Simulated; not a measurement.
# S on Pt (111), part 2 of 4

Aim: for Pt, find where and how strongly S adsorbs.

DFT PBE, scalar-relativistic, plane waves, PAW. Earlier steps stand in the parts before.

### Step 3. S put at a hollow (nearest Pt) site

input.yaml

```yaml
crystal:
  lattice:
    - [4.8623767104, 0.0, 0.0]
    - [-2.4311883552, 4.210941754, 0.0]
    - [0.0, 0.0, 25.8764390892]
  atoms:
    - { symbol: Pt, position: [0.0, 0.3333333333, 0.3284841462] }
    - { symbol: Pt, position: [0.3333333333, 0.0, 0.3284841462] }
    - { symbol: Pt, position: [0.6666666667, 0.6666666667, 0.3284841462] }
    - { symbol: Pt, position: [0.3333333333, 0.3333333333, 0.4170645863] }
    - { symbol: Pt, position: [0.6666666667, 0.0, 0.4170645863] }
    - { symbol: Pt, position: [0.0, 0.6666666667, 0.4170645863] }
    - { symbol: Pt, position: [0.6666666667, 0.3333333333, 0.5048500482] }
    - { symbol: Pt, position: [0.0, 0.0, 0.5048500482] }
    - { symbol: Pt, position: [0.3333333333, 0.6666666667, 0.5048500482] }
    - { symbol: Pt, position: [0.0, 0.3333333333, 0.5940235188] }
    - { symbol: Pt, position: [0.3333333333, 0.0, 0.5940235188] }
    - { symbol: Pt, position: [0.6666666667, 0.6666666667, 0.5940235188] }
    - { symbol: S, position: [0.0, 0.6666666667, 0.6635848674] }
basis:
  ecutwfc: 420
kpoints:
  mp_grid: { grid: [6, 6, 1] }
hamiltonian:
  xc: pbe
scf:
  occupations: { method: gaussian, width: 0.1 }
output:
  forces: true
  eigenvalues: true
  write_density: true
  write_potential: true
  elf: true
  volumetric_format: npy
relax:
  adjacent_minimum: "off"
  f_tol: 0.03
  max_steps: 70
  constraints: [{ sites: [0, 1, 2, 3, 4, 5] }]
efield:
  axis: 3
  dipole_correction: true
```

Command:

```sh
$ dft run input.yaml --threads 4 --pin off --max-ram 10240MiB --backend cpu --events-out ev --progress --plain --runs-dir out
```

Output:

```text
Warning: RAYON_NUM_THREADS=4 ignored (pool sized by the plan → 4); use --threads N
Engine: dft, x86_64-unknown-linux-gnu
Pseudopotentials: kind: paw
Pseudopotential: Pt, paw, valence charge 18, recommended cutoff 420 eV (normal), Pt.paw
Pseudopotential: S, paw, valence charge 6, recommended cutoff 420 eV (normal), S.paw
Functional definition: PBE
  parameter kappa = 0.804
  parameter beta = 0.06672455060314922
  exchange = pbe_x(kappa = kappa, mu = beta*pi^2/3)
  correlation = pbe_c(beta = beta)
Crystal: 13 atoms, lattice volume = 529.825 Å³
Basis set: ecut = 420 eV, 10317 PW (Γ), exchange–correlation on 72×72×360 points (8 copies of the dense FFT grid, shifted against one another)
Bands: 134, of which v1, the nominal top of the filled ones, is band 111 counted from 1 (110 counted from 0)
Symmetry: 6 space group operations
Space group: P31m (ITA 157), of the structure as read, at distance tolerance 8.1e-5 Å
k-points: 7 of 36 (time reversal used)
Non-local potential: Pt, projectors of the file, l = 0: 3, l = 1: 2, l = 2: 2, l = 3: 1
Non-local potential: S, projectors of the file, l = 0: 2, l = 1: 2, l = 2: 2
PAW form: soft (Blöchl's): semilocal exchange-correlation on the pseudo side does not see the compensation charge
PAW one-centre angular grid: Pt, 590 points (default); XC on 64 Gauss nodes
PAW one-centre angular grid: S, 110 points (default); XC on 64 Gauss nodes
Initial density: superposition of atomic densities (neutral atoms: chi_scale 0, normalization atom), corrected by the library's trained network
Initial wavefunctions: pseudopotential atomic-orbital guess
Functional: x = pbe(κ = 0.804, μ = 0.2195149727645171), c = pbe(β = 0.06672455060314922)
SCF iter   1: F=—  HF=-151176.082981 eV  |F-HF|=—  |Δ(HF+E_count)|=         —  Δρ=1.17e-2  dr2=1.23e1  ethr=1.77e-3  p=0.001 e·Å  D=4.83e-4 V/Å  ΔV_dip=-0.01 eV  dr2_dipole=5.32e0  V_vac-E_F(+/−)=5.17/5.18 eV  ⟨swp⟩=7.3  Hψ=4017  notcnv=0  defer=32
efield: sawtooth ramp at fractional position 0.9460 (placed from the atoms, in the widest stretch of the axis that holds none; the zero of the levels goes with the place), width 0.1000; the density the first Hamiltonian is built on has a dipole p = 0.001 e·Å; the dipole correction subtracts the counter field D = 4.83e-4 V/Å, which shifts the + side's vacuum level by -0.01 eV against the − side's; the planar-averaged density in the ramp window peaks in size at 9.7e-6 e/Å³
preconditioner: auto → LDOS  [metal: Δε(μ)=0.046 eV  Ē_g=7.408 eV  σ=0.100 eV  W_gap=0.25  n_scr=108 (ndim 8)  ℏωp=18.1 eV  f_vac=0.569  D(μ)=20.01/eV (n_scr^D=140)  β→1.0]
SCF iter   2: F=—  HF=-151175.972270 eV  |F-HF|=—  |Δ(HF+E_count)|=   1.11e-1  Δρ=4.46e-3  dr2=1.31e-1  ethr=1.77e-3  p=0.074 e·Å  D=2.52e-2 V/Å  ΔV_dip=-0.65 eV  dr2_dipole=1.00e-3  V_vac-E_F(+/−)=5.12/5.78 eV  ⟨swp⟩=1.1  Hψ=1093  notcnv=0  defer=70
SCF iter   3: F=—  HF=-151175.966619 eV  |F-HF|=—  |Δ(HF+E_count)|=   5.65e-3  Δρ=2.35e-3  dr2=8.83e-2  ethr=5.91e-5  p=0.055 e·Å  D=1.88e-2 V/Å  ΔV_dip=-0.49 eV  dr2_dipole=1.08e-2  V_vac-E_F(+/−)=5.13/5.61 eV  ⟨swp⟩=3.1  Hψ=1848  notcnv=0  defer=81
SCF iter   4: F=—  HF=-151175.955864 eV  |F-HF|=—  |Δ(HF+E_count)|=   1.08e-2  Δρ=7.63e-4  dr2=1.10e-2  ethr=3.98e-5  p=0.064 e·Å  D=2.20e-2 V/Å  ΔV_dip=-0.57 eV  dr2_dipole=8.30e-5  V_vac-E_F(+/−)=5.15/5.72 eV  ⟨swp⟩=2.0  Hψ=1301  notcnv=0  defer=81
SCF iter   5: F=—  HF=-151175.954343 eV  |F-HF|=—  |Δ(HF+E_count)|=   1.52e-3  Δρ=3.94e-4  dr2=3.50e-3  ethr=4.93e-6  p=0.063 e·Å  D=2.15e-2 V/Å  ΔV_dip=-0.56 eV  dr2_dipole=6.90e-7  V_vac-E_F(+/−)=5.15/5.70 eV  ⟨swp⟩=2.0  Hψ=1366  notcnv=0  defer=74
SCF iter   6: F=—  HF=-151175.954288 eV  |F-HF|=—  |Δ(HF+E_count)|=   5.46e-5  Δρ=1.93e-4  dr2=9.61e-4  ethr=1.58e-6  p=0.063 e·Å  D=2.14e-2 V/Å  ΔV_dip=-0.55 eV  dr2_dipole=2.18e-7  V_vac-E_F(+/−)=5.15/5.70 eV  ⟨swp⟩=1.3  Hψ=891  notcnv=0  defer=74
SCF iter   7: F=—  HF=-151175.954262 eV  |F-HF|=—  |Δ(HF+E_count)|=   2.60e-5  Δρ=9.63e-5  dr2=1.36e-4  ethr=4.33e-7  p=0.063 e·Å  D=2.14e-2 V/Å  ΔV_dip=-0.55 eV  dr2_dipole=4.88e-7  V_vac-E_F(+/−)=5.15/5.70 eV  ⟨swp⟩=1.9  Hψ=1176  notcnv=0  defer=74
SCF iter   8: F=—  HF=-151175.954274 eV  |F-HF|=—  |Δ(HF+E_count)|=   1.19e-5  Δρ=3.65e-5  dr2=2.31e-5  ethr=6.11e-8  p=0.063 e·Å  D=2.14e-2 V/Å  ΔV_dip=-0.55 eV  dr2_dipole=3.91e-7  V_vac-E_F(+/−)=5.15/5.71 eV  ⟨swp⟩=1.4  Hψ=895  notcnv=0  defer=73
SCF iter   9: F=-151175.954276 eV  HF=-151175.954276 eV  |F-HF|=4.68e-7  |Δ(HF+E_count)|=   2.39e-6  Δρ=9.67e-6  dr2=1.36e-6  ethr=1.01e-8  p=0.063 e·Å  D=2.14e-2 V/Å  ΔV_dip=-0.55 eV  dr2_dipole=2.21e-8  V_vac-E_F(+/−)=5.15/5.70 eV  ⟨swp⟩=23.1  Hψ=9325  notcnv=0
SCF 1 converged in 9 iterations: F = -151175.954276 eV  dr2 = 1.36e-6
relax step   1: F+E_penalty+E_count = -151175.95427586 eV  Δ(F+E_penalty+E_count) = +0.000e0 eV  max|allowed force component| = 2.195e0 eV/Å  Δτ_max = 0.0000 Å  (9 SCF iters, dr2 threshold 2.25e-5 eV, accepted)
[... 12 lines left out ...]
relax step   2: F+E_penalty+E_count = -151176.22878118 eV  Δ(F+E_penalty+E_count) = -2.745e-1 eV  max|allowed force component| = 8.441e-1 eV/Å  Δτ_max = 0.1630 Å  (6 SCF iters, dr2 threshold 1.00e-4 eV, accepted)
[... 8 lines left out ...]
relax step   3: F+E_penalty+E_count = -151176.29124739 eV  Δ(F+E_penalty+E_count) = -6.247e-2 eV  max|allowed force component| = 1.014e-1 eV/Å  Δτ_max = 0.0627 Å  (5 SCF iters, dr2 threshold 4.45e-5 eV, accepted)
[... 14 lines left out ...]
relax step   4: F+E_penalty+E_count = -151176.29224090 eV  Δ(F+E_penalty+E_count) = -9.935e-4 eV  max|allowed force component| = 5.372e-3 eV/Å  Δτ_max = 0.0176 Å  (9 SCF iters, accepted)
SCF converged after 9 iterations
Free energy (F): -151176.292241 eV
Harris-Foulkes:  -151176.292241 eV  (|F-HF|=8.38e-9)
Internal energy: -151176.206413 eV  (E = F + TS)
E sigma→0 (E₀):  -151176.249327 eV
Entropy (-TS):   -0.085828 eV (-6.602 meV/atom)
Fermi energy:    4.841794 eV
Dipole field:    D = 0.025229 V/Å  (p = 0.073869 e·Å, saw-weighted, corrected)
Work function:   Φ+ = 5.0563 eV   Φ− = 5.7091 eV
Levels:          The Fermi level and band energies are counted from a zero that moves with the ramp; work functions are not
--- Per-component energies (eV) ---
  E_band       = -5489.940642
  E_kinetic    = 7744.546273
  E_local      = -402049.969491  (includes V_loc(G=0)·N_el)
  E_nonlocal   = 2428.397323
  E_hartree    = 196779.804097
  E_xc         = -3230.312068
  E_vxc        = -3710.152915  (∫ρ·V_xc dr)
  E_paw        = -114048.055544  (= ΣΔE_a)
  E_vpaw       = -3466.557113  (= ΣTr[D̂ρ^β])
  E_aug_tail   = 0.002431  (compensation charges beyond the density's cutoff)
  E_efield     = 0.000932  (sawtooth field / dipole correction)
  E_vefield    = 4.186634  (∫n·V_field dr)
  E_ewald      = 161199.379635
  E_smearing   = -0.085828  (= −TS)
  E_closure    = 0.000000  (closes the sum)
  Σ components = -151176.292241   (vs F -151176.292241, Δ=0.00e0)
--- Forces (eV/Å), atoms counted from 1 ---
  atom   1  Pt     0.03185523    -0.05517489    -0.16161262
  atom   2  Pt     0.03185523     0.05517489    -0.16161262
  atom   3  Pt    -0.06371047     0.00000000    -0.16161262
  atom   4  Pt     0.00000000    -0.00000000     0.13210991
  atom   5  Pt     0.00000000     0.00000000     0.13210991
  atom   6  Pt     0.00000000    -0.00000000     0.24063279
  atom   7  Pt     0.00032460     0.00056222    -0.00094449
  atom   8  Pt     0.00032460    -0.00056222    -0.00094449
  atom   9  Pt    -0.00064919     0.00000000    -0.00094449
  atom  10  Pt     0.00102472    -0.00177487    -0.00393514
  atom  11  Pt     0.00102472     0.00177487    -0.00393514
  atom  12  Pt    -0.00204945     0.00000000    -0.00393514
  atom  13  S      0.00000000     0.00000000    -0.00537217
  max |Σ_I F_I| component: 3.70e-6 eV/Å
--- Band table (eV; the first three rows and the last of 7) ---
  k-point 0: bands = ["-93.5753", "-93.5529", "-93.5529", "-93.5302", "-93.5154", "-93.4557", "-93.4353", "-93.4353", "-93.3209", "-93.0310", "-93.0102", "-93.0102", "-48.1022", "-48.0618", "-48.0618", "-47.8802", "-47.8333", "-47.8333", "-47.8249", "-47.8121", "-47.7730", "-47.7730", "-47.7394", "-47.7394", "-47.7393", "-47.6991", "-47.6991", "-47.6923", "-47.6603", "-47.5965", "-47.5965", "-47.5522", "-47.5344", "-47.5344", "-47.5139", "-47.5139", "-47.5044", "-47.4998", "-47.4998", "-47.4092", "-47.4092", "-47.3965", "-47.3937", "-47.1918", "-47.1918", "-47.0253", "-46.9935", "-46.9935", "-9.4100", "-4.3558", "-3.0963", "-2.2397", "-1.9121", "-1.1085", "-1.1085", "-0.4492", "-0.2834", "-0.2834", "-0.2793", "-0.1986", "-0.1243", "-0.1243", "0.0494", "0.2831", "0.2831", "0.2889", "0.5445", "0.5445", "0.5860", "0.5860", "1.0533", "1.1010", "1.1010", "1.3044", "1.3232", "1.3810", "1.3810", "1.4260", "1.5140", "1.5140", "1.5941", "1.5941", "1.6517", "1.9429", "1.9429", "2.0379", "2.0379", "2.0867", "2.1147", "2.1353", "2.6598", "2.6598", "2.8053", "3.0182", "3.0182", "3.0248", "3.3303", "3.3303", "3.3356", "3.3356", "3.5998", "3.5998", "4.0182", "4.0182", "4.2026", "4.3303", "4.3303", "4.4688", "4.4688", "4.5524", "4.6228", "4.7415", "4.7415", "5.0791", "5.0791", "5.2788", "7.7919", "9.5209", "9.5209", "9.5312", "9.6315", "9.6315", "9.6709", "9.9202", "10.2747", "10.2892", "10.2892", "10.7854", "11.1591", "11.3241", "11.3241", "11.5579", "11.9751", "12.0531"]
[... 3 lines left out ...]
--- Relaxed structure (4 steps of the walk, 4 accepted, 0 SCFs on fresh bases) ---
  F+E_penalty+E_count = -151176.29224090 eV   max|allowed force component| = 5.372e-3 eV/Å
  atoms:
    - { symbol: Pt, position: [-2.7755575615628914e-17, 0.3333333333333333, 0.3284841462] }
    - { symbol: Pt, position: [0.33333333333333337, 5.978123978785019e-17, 0.3284841462] }
    - { symbol: Pt, position: [0.6666666666666667, 0.6666666666666667, 0.3284841462] }
    - { symbol: Pt, position: [0.33333333333333337, 0.33333333333333337, 0.4170645863] }
    - { symbol: Pt, position: [0.6666666666666667, 6.903309832625853e-17, 0.4170645863] }
    - { symbol: Pt, position: [-5.551115123125783e-17, 0.6666666666666666, 0.4170645863] }
    - { symbol: Pt, position: [0.6609902963887266, 0.32765696305539316, 0.5059906574286428] }
    - { symbol: Pt, position: [-8.673617379884035e-19, 0.005676370277940233, 0.5059906574286428] }
    - { symbol: Pt, position: [0.33900970361127347, 0.6666666666666667, 0.5059906574286428] }
    - { symbol: Pt, position: [0.0, 0.32150110265300974, 0.5961674779683954] }
    - { symbol: Pt, position: [0.34516556401365694, 0.01183223068032367, 0.5961674779683954] }
    - { symbol: Pt, position: [0.654834435986343, 0.6666666666666667, 0.5961674779683954] }
    - { symbol: S, position: [-5.551115123125783e-17, 0.6666666666666666, 0.6555447911231085] }
```

Run time: 40 s. Hardware: 4 threads of Intel Xeon Platinum 8488C (Sapphire Rapids), shared host; peak memory 1.8 GiB.

Step by step:

| step | E - E(step 1) (eV/cell) | largest force component (eV/Å) |
| --- | --- | --- |
| 1 | 0.0000 | 2.1951 |
| 2 | -0.2745 | 0.8441 |
| 3 | -0.3370 | 0.1014 |
| 4 | -0.3380 | 0.0054 |

Step 1 is the start.

From the log: work function 5.06 eV (top face), 5.71 eV (bottom face); dipole along +c 0.074 e·Å per cell.

Plane-averaged electrostatic potential energy of an electron across the slab, counted from the Fermi level:

z (Å), V (eV) and a bar:
```
     2.59       5.71 ##############################
     2.88       5.71 ##############################
     3.45       5.71 ##############################
     3.74       5.71 ##############################
     4.31       5.71 ##############################
     4.60       5.71 ##############################
     5.18       5.70 ##############################
     5.46       5.70 ##############################
     5.75       5.68 ##############################
     6.33       5.55 ##############################
     6.61       5.36 ##############################
     7.19       3.88 ############################
     7.48       1.46 ##########################
     8.05     -14.96 ########
     8.34     -22.11 #
     8.63     -22.64 
     9.20      -6.74 #################
     9.49      -0.46 ########################
    10.06      -6.19 #################
    10.35     -15.76 #######
    10.93     -22.78 
    11.21     -16.37 #######
    11.50      -6.84 #################
    12.08      -0.45 ########################
    12.36      -6.18 #################
    12.94     -22.49 
    13.23     -22.77 
    13.80      -6.85 #################
    14.09      -0.53 #######################
    14.38      -0.11 ########################
    14.95     -14.82 ########
    15.24     -22.17 #
    15.81     -17.82 #####
    16.10      -8.85 ###############
    16.68      -1.71 ######################
    16.96      -1.03 #######################
    17.25      -0.19 ########################
    17.83       3.62 ############################
    18.11       4.49 #############################
    18.69       4.97 #############################
    18.98       5.02 #############################
    19.55       5.05 #############################
    19.84       5.05 #############################
    20.13       5.06 #############################
    20.70       5.06 #############################
    20.99       5.06 #############################
    21.56       5.06 #############################
    21.85       5.06 #############################
    22.43       5.06 #############################
    22.71       5.06 #############################
```

Density in a lattice plane of the grid's cell (edges 4.86 and 25.88 Å, at 0.667 of the third edge), which holds Pt and S.

Ten even steps from '0' (0.00 e/Å³) to '9' (11.36 e/Å³):
```
000000
000000
000000
000000
000000
000000
000000
000291
000000
019200
100000
610001
000050
000020
000000
000000
000000
000000
000000
000000
```
Columns run along the first of these edges and rows up along the second, over one cell in 6 and 20 even steps from the bottom left corner. Atoms in the plane (fractional): Pt at (0.67, 0.33), Pt at (1.00, 0.42), Pt at (0.34, 0.51), Pt at (0.65, 0.60), S at (1.00, 0.66).

ELF in the same plane.

Values, 12 rows by 6 columns:
```
0.00 0.00 0.00 0.00 0.00 0.00
0.00 0.00 0.00 0.00 0.00 0.00
0.11 0.05 0.00 0.00 0.00 0.05
0.37 0.81 0.12 0.09 0.26 0.86
0.16 0.22 0.24 0.41 0.67 0.39
0.24 0.41 0.67 0.48 0.24 0.26
0.66 0.44 0.24 0.28 0.24 0.44
0.25 0.28 0.26 0.44 0.67 0.42
0.04 0.04 0.05 0.07 0.09 0.06
0.00 0.00 0.00 0.00 0.00 0.00
0.00 0.00 0.00 0.00 0.00 0.00
0.00 0.00 0.00 0.00 0.00 0.00
```
Columns run along the first of these edges and rows up along the second, over one cell in 6 and 12 even steps from the bottom left corner. Atoms in the plane (fractional): Pt at (0.67, 0.33), Pt at (1.00, 0.42), Pt at (0.34, 0.51), Pt at (0.65, 0.60), S at (1.00, 0.66).

Both are smooth fields of the valence electrons: close to the nuclei they are not physical.

Maxima of ELF outside the ion cores: 0.95 beside S, off the lines to its neighbours, 1.0 Å from S; 0.85 on the S–Pt line, 0.8 Å from S.

(Part 2 of 4 ends here.)
